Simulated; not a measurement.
Nudged elastic band run: LiB8P8, charge +1

The input (input.yaml):

```yaml
crystal:
  lattice:
    - [0.0, 4.55, 4.55]
    - [4.55, 0.0, 4.55]
    - [4.55, 4.55, 0.0]
  atoms:
    - { symbol: B, position: [-0.0012473, 0.00466265, -0.00216804] }
    - { symbol: P, position: [0.12603929, 0.13166927, 0.12509543] }
    - { symbol: B, position: [-0.00487483, 0.01133303, 0.49631456] }
    - { symbol: P, position: [0.12601502, 0.13168839, 0.61628157] }
    - { symbol: B, position: [-0.00100039, 0.51322644, -0.00198621] }
    - { symbol: P, position: [0.12153872, 0.63633028, 0.12059228] }
    - { symbol: B, position: [-0.00102705, 0.51322412, 0.48882997] }
    - { symbol: P, position: [0.12636922, 0.64015386, 0.61626425] }
    - { symbol: B, position: [0.49725548, 0.01137618, -0.00588714] }
    - { symbol: P, position: [0.61719602, 0.13166927, 0.12509543] }
    - { symbol: B, position: [0.49722723, 0.01133303, 0.49631456] }
    - { symbol: P, position: [0.62185193, 0.13545452, 0.62084162] }
    - { symbol: B, position: [0.48976016, 0.51322644, -0.00198621] }
    - { symbol: P, position: [0.61723152, 0.64020097, 0.125336] }
    - { symbol: B, position: [0.49742598, 0.50874378, 0.49640426] }
    - { symbol: P, position: [0.61721266, 0.64015386, 0.61626425] }
    - { symbol: Li, position: [0.87133479, 0.38679252, 0.8705379] }
total_charge: 1
basis:
  ecutwfc: 420.0
kpoints:
  mp_grid: { grid: [2, 2, 2] }
hamiltonian:
  xc: pbe
scf:
  occupations: { method: fermi_dirac, width: 0.02 }
  lower_state_search: "off"
neb:
  images: 3
  f_tol: 0.03
  initial_path: idpp
  max_iterations: 80
  final_atoms:
    - { symbol: B, position: [-0.00033594, -0.00179706, 0.00383454] }
    - { symbol: P, position: [0.12686513, 0.12539146, 0.13107362] }
    - { symbol: B, position: [-0.00025399, -0.00177034, 0.51269065] }
    - { symbol: P, position: [0.12243805, 0.12094727, 0.63556922] }
    - { symbol: B, position: [-0.00419479, 0.49657638, 0.0109458] }
    - { symbol: P, position: [0.12686474, 0.61657366, 0.1310738] }
    - { symbol: B, position: [-0.00025529, 0.48923683, 0.51269079] }
    - { symbol: P, position: [0.12692336, 0.61659252, 0.63979349] }
    - { symbol: B, position: [0.49805697, -0.00571268, 0.01097315] }
    - { symbol: P, position: [0.61804281, 0.12539037, 0.1310797] }
    - { symbol: B, position: [0.49069062, -0.00174336, 0.5126967] }
    - { symbol: P, position: [0.61808166, 0.12541571, 0.6398131] }
    - { symbol: B, position: [0.49805607, 0.49658536, 0.0109721] }
    - { symbol: P, position: [0.62252583, 0.62100784, 0.13535909] }
    - { symbol: B, position: [0.49811586, 0.49656113, 0.50866042] }
    - { symbol: P, position: [0.61808236, 0.6165919, 0.63981192] }
    - { symbol: Li, position: [0.87238772, 0.8709563, 0.38560489] }
  order_check: true
```

Launched with:

```bash
$ dft run input.yaml --threads 1 --pin off --max-ram 3072MiB --backend cpu --events-out ev --progress --plain --runs-dir out
```

Output, in part (warnings, iteration lines):

```
NEB end point (image 0): max|allowed force component| = 1.794e-2 eV/Å (the criterion of neb.relax_end_points is 1.000e-2)
NEB end point (image 4): max|allowed force component| = 4.501e-3 eV/Å (the criterion of neb.relax_end_points is 1.000e-2)
NEB iter   1: max|band force component| = 3.433e0 eV/Å  barrier→ = 2.8465 eV  barrier← = 2.8466 eV  Δτ_max = 0.1847 Å  (35 SCF iters)
NEB iter   2: max|band force component| = 2.578e0 eV/Å  barrier→ = 1.6847 eV  barrier← = 1.6849 eV  Δτ_max = 0.1937 Å  (21 SCF iters)
NEB iter   3: max|band force component| = 1.493e0 eV/Å  barrier→ = 1.5466 eV  barrier← = 1.5467 eV  Δτ_max = 0.1685 Å  (19 SCF iters)
NEB iter   4: max|band force component| = 6.434e-1 eV/Å  barrier→ = 1.5814 eV  barrier← = 1.5816 eV  CI = image 1  Δτ_max = 0.1825 Å  (19 SCF iters)
NEB iter   5: max|band force component| = 2.869e-1 eV/Å  barrier→ = 1.6646 eV  barrier← = 1.6647 eV  CI = image 1  Δτ_max = 0.0158 Å  (19 SCF iters)
NEB iter   6: max|band force component| = 6.077e-2 eV/Å  barrier→ = 1.6598 eV  barrier← = 1.6599 eV  CI = image 1  Δτ_max = 0.0082 Å  (15 SCF iters)
NEB iter   7: max|band force component| = 2.190e-2 eV/Å  barrier→ = 1.6595 eV  barrier← = 1.6596 eV  CI = image 1  CI's point: of a kind that is not told: the force calls were inconclusive, a negative curvature could not be distinguished from the path's own, the only one lies far off the path, or fixed occupations may fill a level only in part  Δτ_max = 0.0000 Å  (251 SCF iters)
```

The forces met the threshold. The profile has 2 maxima (images 1, 3) with wells between them (image 2): this band takes more than one step, which may be the mechanism or a detour left from its start path. Neighbouring images differ by up to 1.7 eV, so the band resolves the path poorly. By the program's own check the climbing image is of a kind that is not told: the force calls were inconclusive, a negative curvature could not be distinguished from the path's own, the only one lies far off the path, or fixed occupations may fill a level only in part (lowest curvatures found: -5.42 and 3.19 eV/Å²). Limits of this set-up: coarse k mesh, charged cell in a uniform background, uncorrected.

Final band (atoms are numbered from 1 in the order of the input):

```tsv
image	path coordinate (Å)	energy (eV)	P4–Li17 (Å)	B5–Li17 (Å)	B13–Li17 (Å)
0	0.00	0.00	2.32	2.00	2.00
1	1.15	1.66	3.07	1.97	1.98
2	2.09	1.03	3.73	2.37	2.37
3	3.03	1.54	3.74	3.01	3.01
4	3.97	0.00	3.94	3.77	3.77
```

The run took 110 s on 1 thread of Intel(R) Xeon(R) 6975P-C (Granite Rapids), on a shared host, peak memory 0.66 GiB.
